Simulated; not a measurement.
# CH3Br (triplet): one geometry, many settings at distance Br1–H2 along a hydrogen transfer = 1.703 Å

Aim: run CH3Br (triplet) at one geometry under a spread of methods and options, and see what each costs and gives.

Program: an electronic-structure code, Gaussian basis. Level of theory: the settings change from run to run. These are calculated values, not measurements.

8 further runs of the same task are left out: 1 for a mislabelled method, 7 that didn't finish.

## (1) The system

The geometry derives from fragments relaxed apart (PBE0/def2-TZVP) and kept rigid, so it is no stationary point. A hydrogen atom is moved between rigid fragments. No spin-orbit coupling is included. The filled d shell of Br may be among the frozen orbitals whatever the setting's name suggests; the logs give the count.

5 atoms, charge 0, spin multiplicity 3.

Atoms are counted from 1 here; the program's logs count them from 0.

Bond lengths: Br1–H2 1.703 Å, C3–H4 1.079 Å, C3–H5 1.079 Å. Angles: H4–C3–H5 134.8°.

## (2) CCSD on ROHF/cc-pVDZ

in.yaml

```yaml
crystal:
  periodic: [false, false, false]
  atoms:
    - {symbol: Br, position_ang: [-0.495229, 0.000000, 0.000000]}
    - {symbol: H, position_ang: [1.207771, 0.000000, 0.000000]}
    - {symbol: C, position_ang: [2.674771, 0.000000, 0.000000]}
    - {symbol: H, position_ang: [3.089239, 0.000000, 0.996161]}
    - {symbol: H, position_ang: [3.089239, 0.000000, -0.996161]}
basis:
  gaussian: {orbitals: cc-pVDZ}
magnetization: {spin_polarized: false, initial_magnetization: 2}
correlation: {method: ccsd, electrons: outside_noble_gas, diis_vectors: 12}
scf: {omitted_lower_state_checks: [cluster_reference]}
output: {forces: true}
```

On the command line:

```
dft run in.yaml --threads 1 --pin off --events-out ev --progress --plain --max-ram 2393MiB
```

Output:

```text
Functional definition: HF
  name "HF"
  cite "Fock, Z. Phys. 61, 126 (1930) doi:10.1007/BF01340294"
  parent pbe
  exchange = exact_x
  correlation = 0
these checks for a lower state are left out or cut short: cluster_reference
579 factors; integrals over basis functions are off by at most 1.8e-3 eV
mean field evaluation 1: about -71071.7201 eV, gradient 1.2e1 eV
mean field evaluation 2: about -71071.7354 eV, gradient 1.2e1 eV
mean field evaluation 4: about -71072.4818 eV, gradient 2.2e0 eV
mean field evaluation 8: about -71072.5114 eV, gradient 2.8e-1 eV
mean field evaluation 16: about -71068.5037 eV, gradient 2.4e1 eV
mean field evaluation 32: about -71070.9642 eV, gradient 4.0e-7 eV
mean field evaluation 64: about -71070.9558 eV, gradient 1.0e0 eV
mean field -71072.51573815 eV, -2611.8667786955 hartree, gradient 2.9e-6 eV, S^2 2.000000; 8 other end points of the search recorded, 0 dependent functions left out
15 core orbitals not correlated: weight in the atoms' cores, before any rotation towards them, 1.000 or more for the frozen orbitals, at most 0.000 for the correlated occupied ones
reference -71072.51573815 eV, -2611.8667786955 hartree; 8, 6 occupied and 33, 35 virtual orbitals, 579 factors
second order -6.52398258 eV of doubles, -0.19622792 eV of singles
cycle   1  -7.38767426 eV  change   -6.6e-1 eV  update   6.6e-2
cycle   2  -7.63007450 eV  change   -2.4e-1 eV  update   2.8e-2
cycle   3  -7.68076338 eV  change   -5.1e-2 eV  update   1.6e-2
cycle   4  -7.67967338 eV  change    1.1e-3 eV  update   7.6e-3
cycle   5  -7.68034757 eV  change   -6.7e-4 eV  update   3.0e-3
cycle   6  -7.68074249 eV  change   -3.9e-4 eV  update   1.1e-3
cycle   7  -7.68072901 eV  change    1.3e-5 eV  update   3.4e-4
cycle   8  -7.68080741 eV  change   -7.8e-5 eV  update   1.2e-4
cycle   9  -7.68079300 eV  change    1.4e-5 eV  update   4.4e-5
cycle  10  -7.68078162 eV  change    1.1e-5 eV  update   1.5e-5
cycle  11  -7.68078353 eV  change   -1.9e-6 eV  update   5.0e-6
cycle  12  -7.68078294 eV  change    5.9e-7 eV  update   1.9e-6
cycle  13  -7.68078261 eV  change    3.3e-7 eV  update   7.7e-7
the calculation of the forces begins
Total energy: -71080.19652075 eV, -2612.1490422500 hartree
Atom 0 at    -0.495229     0.000000     0.000000 Å, force     0.758542    -0.000000    -0.000000 eV/Å
Atom 1 at     1.207771     0.000000     0.000000 Å, force     1.005426     0.000000     0.000000 eV/Å
Atom 2 at     2.674771     0.000000     0.000000 Å, force    -2.482849    -0.000000     0.000000 eV/Å
Atom 3 at     3.089239     0.000000     0.996161 Å, force     0.359441     0.000000     0.424971 eV/Å
Atom 4 at     3.089239     0.000000    -0.996161 Å, force     0.359441    -0.000000    -0.424971 eV/Å
Dipole moment:     0.478709     0.000000     0.000000 e Å
Checks for a lower state left out: cluster_reference
```

It took 2.8 s on 1 thread of AMD EPYC 9R45, shared host.

From the report: correlation -7.6808 eV; T1 0.031; largest double amplitude 0.08.

## (3) BCCD(T) on ROHF/cc-pVDZ

Edit in.yaml of step 2 so:

```diff
@@ -11,4 +11,3 @@
 magnetization: {spin_polarized: false, initial_magnetization: 2}
-correlation: {method: ccsd, electrons: outside_noble_gas, diis_vectors: 12}
-scf: {omitted_lower_state_checks: [cluster_reference]}
-output: {forces: true}
+correlation: {method: bccd_t, electrons: outside_noble_gas}
+accuracy: high
```

Launched as before.

Output:

```text
Functional definition: HF
  name "HF"
  cite "Fock, Z. Phys. 61, 126 (1930) doi:10.1007/BF01340294"
  parent pbe
  exchange = exact_x
  correlation = 0
1118 factors; integrals over basis functions are off by at most 4.6e-9 eV
mean field evaluation 1: about -71071.7344 eV, gradient 1.2e1 eV
mean field evaluation 2: about -71071.7372 eV, gradient 1.2e1 eV
mean field evaluation 4: about -71072.4830 eV, gradient 2.2e0 eV
mean field evaluation 8: about -71072.5158 eV, gradient 2.4e-2 eV
mean field evaluation 16: about -71071.7344 eV, gradient 1.2e1 eV
mean field evaluation 32: about -71070.9388 eV, gradient 2.2e0 eV
mean field evaluation 64: about -71070.9642 eV, gradient 1.9e-2 eV
mean field evaluation 96: about -71070.9642 eV, gradient 1.2e-1 eV
mean field evaluation 128: about -71070.9639 eV, gradient 2.1e-1 eV
mean field evaluation 160: about -71072.5158 eV, gradient 2.1e-4 eV
mean field evaluation 192: about -71059.0575 eV, gradient 1.6e-1 eV
mean field -71072.51578478 eV, -2611.8667804093 hartree, gradient 2.1e-8 eV, S^2 2.000000; 8 other end points of the search recorded, 0 dependent functions left out
mean field evaluation 224: about -71071.1920 eV, gradient 2.3e-4 eV
determinant -71072.51578478 eV, -2611.8667804093 hartree, with singles and doubles -71080.19612160 eV, -2612.1490275816 hartree
determinant -71070.97220366 eV, -2611.8100548494 hartree, with singles and doubles -71078.57744173 eV, -2612.0895421935 hartree
determinant -71070.96421953 eV, -2611.8097614378 hartree, with singles and doubles -71078.57140739 eV, -2612.0893204354 hartree
15 core orbitals not correlated: weight in the atoms' cores, before any rotation towards them, 1.000 or more for the frozen orbitals, at most 0.000 for the correlated occupied ones
reference -71072.51578478 eV, -2611.8667804093 hartree; 8, 6 occupied and 33, 35 virtual orbitals, 1118 factors
second order -6.52399455 eV of doubles, -0.19622723 eV of singles
cycle   1  -7.69448603 eV  change   -1.4e-2 eV  update   1.2e-2
cycle   2  -7.69006601 eV  change    4.4e-3 eV  update   5.1e-3
cycle   3  -7.68679384 eV  change    3.3e-3 eV  update   3.2e-3
cycle   4  -7.68580599 eV  change    9.9e-4 eV  update   1.3e-3
cycle   5  -7.68621602 eV  change   -4.1e-4 eV  update   5.5e-4
cycle   6  -7.68637487 eV  change   -1.6e-4 eV  update   2.3e-4
cycle   7  -7.68643856 eV  change   -6.4e-5 eV  update   1.1e-4
cycle   8  -7.68647791 eV  change   -3.9e-5 eV  update   3.0e-5
cycle   9  -7.68648486 eV  change   -7.0e-6 eV  update   8.7e-6
cycle  10  -7.68648816 eV  change   -3.3e-6 eV  update   3.3e-6
cycle  11  -7.68648889 eV  change   -7.3e-7 eV  update   1.2e-6
cycle  12  -7.68648864 eV  change    2.5e-7 eV  update   3.9e-7
cycle  13  -7.68648866 eV  change   -1.8e-8 eV  update   1.4e-7
cycle  14  -7.68648871 eV  change   -5.1e-8 eV  update   5.7e-8
cycle  15  -7.68648873 eV  change   -1.8e-8 eV  update   3.0e-8
cycle  16  -7.68648878 eV  change   -5.6e-8 eV  update   8.5e-8
cycle  17  -7.68648880 eV  change   -1.4e-8 eV  update   2.7e-8
cycle  18  -7.68648881 eV  change   -1.4e-8 eV  update   7.5e-9
cycle  19  -7.68648882 eV  change   -4.6e-9 eV  update   2.9e-9
cycle  20  -7.68648882 eV  change   1.3e-10 eV  update  8.4e-10
perturbative correction -0.15278058 eV, -0.0056145826 hartree
Total energy: -71080.35505417 eV, -2612.1548682458 hartree
```

Wall time 5.5 s (1 thread of AMD EPYC 9R45, shared host); peak memory 0.26 GiB.

From the report: correlation -7.8393 eV; largest double amplitude 0.08.

## (4) CCSD(T) on UHF/cc-pVDZ

Edit in.yaml of step 3 so:

```diff
@@ -10,4 +10,4 @@
   gaussian: {orbitals: cc-pVDZ}
-magnetization: {spin_polarized: false, initial_magnetization: 2}
-correlation: {method: bccd_t, electrons: outside_noble_gas}
-accuracy: high
+magnetization: {spin_polarized: true, initial_magnetization: 2}
+hamiltonian: {pseudopotentials: {relativity: scalar}}
+correlation: {method: ccsd_t, electrons: outside_noble_gas, diis_vectors: 4}
```

Same command.

Output:

```text
Functional definition: HF
  name "HF"
  cite "Fock, Z. Phys. 61, 126 (1930) doi:10.1007/BF01340294"
  parent pbe
  exchange = exact_x
  correlation = 0
578 factors; integrals over basis functions are off by at most 1.8e-3 eV
mean field evaluation 1: about -71743.1602 eV, gradient 1.0e1 eV
mean field evaluation 2: about -71743.1605 eV, gradient 1.0e1 eV
mean field evaluation 4: about -71744.2443 eV, gradient 1.8e0 eV
mean field evaluation 8: about -71744.3069 eV, gradient 3.7e-2 eV
mean field evaluation 16: about -71744.2444 eV, gradient 1.8e0 eV
mean field evaluation 32: about -71742.5581 eV, gradient 2.1e-2 eV
mean field evaluation 64: about -71742.5501 eV, gradient 5.6e-4 eV
mean field evaluation 96: about -71744.3066 eV, gradient 1.0e-1 eV
mean field evaluation 128: about -71742.5580 eV, gradient 5.0e-2 eV
mean field evaluation 160: about -71738.0604 eV, gradient 1.3e-1 eV
mean field -71744.30690338 eV, -2636.5546486614 hartree, gradient 2.9e-6 eV, S^2 2.079208; 4 other end points of the search recorded, 0 dependent functions left out
determinant -71744.30690338 eV, -2636.5546486614 hartree, with singles and doubles -71751.52791319 eV, -2636.8200158774 hartree
determinant -71742.55805863 eV, -2636.4903798021 hartree, with singles and doubles -71749.92741947 eV, -2636.7611988180 hartree
determinant -71742.55005042 eV, -2636.4900855060 hartree, with singles and doubles -71749.92132438 eV, -2636.7609748275 hartree
15 core orbitals not correlated: weight in the atoms' cores, before any rotation towards them, 1.000 or more for the frozen orbitals, at most 0.000 for the correlated occupied ones
reference -71744.30690338 eV, -2636.5546486614 hartree; 8, 6 occupied and 33, 35 virtual orbitals, 578 factors
second order -6.19691815 eV of doubles, -0.00000000 eV of singles
cycle   1  -7.22132336 eV  change   -3.1e-4 eV  update   8.1e-4
cycle   2  -7.22164290 eV  change   -3.2e-4 eV  update   5.9e-4
cycle   3  -7.22172434 eV  change   -8.1e-5 eV  update   2.6e-4
cycle   4  -7.22172177 eV  change    2.6e-6 eV  update   7.0e-5
cycle   5  -7.22179890 eV  change   -7.7e-5 eV  update   2.2e-5
cycle   6  -7.22181996 eV  change   -2.1e-5 eV  update   8.8e-6
cycle   7  -7.22182530 eV  change   -5.3e-6 eV  update   4.0e-6
perturbative correction -0.14378027 eV, -0.0052838275 hartree
Total energy: -71751.67250895 eV, -2636.8253296737 hartree
Relativity: scalar
```

Wall time 2.5 s (1 thread of AMD EPYC 9R45, shared host).

From the report: ⟨S²⟩ of the determinant 2.079 (pure triplet: 2.00); correlation -7.3656 eV; T1 0.016; largest double amplitude 0.08.

(Part 1 of 2 ends here.)
